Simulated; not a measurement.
**Y3Mg (Fm-3m): test of the smearing width from a Python script**

How much does the smearing width move the energy of Y3Mg (Fm-3m)? Wanted for Y3Mg (Fm-3m): a test of the smearing width.

Program: an electronic-structure code through its Python package. Level of theory: DFT PBEsol, plane waves, PAW. These are calculated values, not measurements.

## Step 1: Starting point

The structure is cubic, space group Fm-3m (No. 225). The conventional cell has a = 7.837 Å, b = 7.837 Å, c = 7.837 Å, α = 90.00°, β = 90.00°, γ = 90.00°. Y (site symmetry m-3m) is surrounded by 8 Y at 3.39 Å. Y (site symmetry -43m) has 4 Y at 3.39 Å and 4 Mg at 3.39 Å as nearest neighbours. Mg (site symmetry m-3m) is surrounded by 8 Y at 3.39 Å.

No structure file is read: the coordinates are typed or built in the script.

## Step 2: The code

File y3mg.py:

```python
import logging
import sys

import dft as az
from tabulate import tabulate

logging.basicConfig(stream=sys.stdout, format="[%(levelname)s] %(message)s")
logger = logging.getLogger("dft_job")
logger.setLevel(logging.INFO)

structure = (
    az.Lattice.from_parameters(5.541665, 5.541665, 5.541665, alpha=60.0, beta=60.0, gamma=60.0)
    .atom("Y", (0.5, 0.5, 0.5))
    .atom("Y", (0.25, 0.25, 0.25))
    .atom("Y", (0.75, 0.75, 0.75))
    .atom("Mg", (0.0, 0.0, 0.0))
)

base = (
    structure.calculation()
    .functional("pbesol")
    .scf(max_iterations=60, lower_state_search="off")
    .kpoints(6, 6, 6, center="gamma")
    .forces()
    .stress()
)

rows = []
for value in [0.25, 0.15, 0.1, 0.05, 0.025]:
    summary = base.occupations("gaussian", width=value).run(threads=1).report
    rows.append((value, summary["free_energy_ev"] / len(summary["lattice"]["sites"]), summary["n_iterations"], sum(summary["stress_gpa"][i][i] for i in range(3)) / 3, max(abs(f) for row in summary["forces_ev_ang"] for f in row), summary["n_kpoints"]))

print(tabulate(rows, headers=["width (eV)", "F/atom (eV)", "iterations", "P (GPa)", "max component (eV/A)", "k-points"], floatfmt=".4f", tablefmt="grid"))

for row in rows[:-1]:
    shift = 1000 * (row[1] - rows[-1][1])
    logger.info(f"{row[0]}: {shift:+.2f} meV/atom" + ("  (within 1 meV)" if abs(shift) < 1 else ""))
```

## Step 3: The input behind the calls

The engine receives this input (first run):

```yaml
crystal:
  lattice:
    a: 5.541665
    b: 5.541665
    c: 5.541665
    alpha: 60.0
    beta: 60.0
    gamma: 60.0
  atoms:
    - { symbol: "Y", position: [0.5, 0.5, 0.5] }
    - { symbol: "Y", position: [0.25, 0.25, 0.25] }
    - { symbol: "Y", position: [0.75, 0.75, 0.75] }
    - { symbol: Mg, position: [0.0, 0.0, 0.0] }
kpoints:
  mp_grid:
    grid: [6, 6, 6]
    shift: [0.0, 0.0, 0.0]
hamiltonian:
  xc: pbesol
scf:
  max_iter: 60
  lower_state_search: "off"
  occupations:
    method: gaussian
    width: 0.25
output:
  forces: true
  stress: true
```

## Step 4: The run

The run is started by

```bash
$ python y3mg.py
```

The program printed:

```text
DeckWarning: basis.ecutwfc = 420 eV, auto-derived from the records' recommended cutoffs: set by Y (normal level)
+--------------+---------------+--------------+-----------+------------------------+------------+
|   width (eV) |   F/atom (eV) |   iterations |   P (GPa) |   max component (eV/A) |   k-points |
+==============+===============+==============+===========+========================+============+
|       0.2500 |    -3324.2784 |            6 |   -1.7168 |                 0.0000 |         16 |
+--------------+---------------+--------------+-----------+------------------------+------------+
|       0.1500 |    -3324.2628 |            6 |   -1.8015 |                 0.0000 |         16 |
+--------------+---------------+--------------+-----------+------------------------+------------+
|       0.1000 |    -3324.2582 |            6 |   -1.8200 |                 0.0000 |         16 |
+--------------+---------------+--------------+-----------+------------------------+------------+
|       0.0500 |    -3324.2558 |            6 |   -1.8116 |                 0.0000 |         16 |
+--------------+---------------+--------------+-----------+------------------------+------------+
|       0.0250 |    -3324.2554 |            6 |   -1.8024 |                 0.0000 |         16 |
+--------------+---------------+--------------+-----------+------------------------+------------+
[INFO] 0.25: -23.02 meV/atom
[INFO] 0.15: -7.46 meV/atom
[INFO] 0.1: -2.86 meV/atom
[INFO] 0.05: -0.46 meV/atom  (within 1 meV)
```

(Warnings from the package without file and line.)

Wall time 10 s (1 thread of Arm Neoverse V2, shared host); peak memory 0.43 GiB.

## Step 5: Inputs of later runs

The engine's inputs for some of the other runs:

Run 2, against run 1:

```diff
@@ -25 +25 @@
-    width: 0.25
+    width: 0.15
```

Run 4, against run 1:

```diff
@@ -25 +25 @@
-    width: 0.25
+    width: 0.05
```

Run 5, against run 1:

```diff
@@ -25 +25 @@
-    width: 0.25
+    width: 0.025
```

Lines on the test bed's own set-up are left out of the output.

## Step 6: The runs side by side

From the records of these 5 runs:

| run | width (eV) | energy from run 5 (meV/atom) | the same at zero width (meV/atom) | pressure (GPa) | SCF cycles | CPU time (s) |
| --- | --- | --- | --- | --- | --- | --- |
| 1 | 0.25 | -23.02 | 0.91 | -1.72 | 6 | 2 |
| 2 | 0.15 | -7.46 | 1.00 | -1.80 | 6 | 1.9 |
| 3 | 0.1 | -2.86 | 0.46 | -1.82 | 6 | 1.9 |
| 4 | 0.05 | -0.46 | 0.08 | -1.81 | 6 | 1.9 |
| 5 | 0.025 | 0.00 | 0.00 | -1.80 | 6 | 1.9 |

Energies are free energies F = E - TS of the smeared occupations. 

## Step 7: Results

| quantity | value |
| --- | --- |
| runs compared | 5 |
| last run but one, from the last | -0.46 meV/atom |
| within 5 meV/atom of the last run from | 0.1 |

What this shows: Going from 0.025 to 0.25 eV changes F by -23.0 meV an atom. With this scheme F falls roughly as the square of the width; the report's estimate for zero width (energy_sigma0_ev) moves by only +0.9 meV. The pressure moves from -1.80 to -1.72 GPa. For a metal this k-point mesh is coarse: on a finer one energies can move by several to tens of meV an atom and pressures by half a GPa or more, differences at one mesh by less. The free energy holds a sizeable smearing term, which stands for no physical temperature. Forces vanish by symmetry here and test nothing. The narrowest width needs the finest mesh, so the last row is no converged reference. Pressure is positive in compression. The structure comes from a database of computed cells and needn't be a stable or known phase.
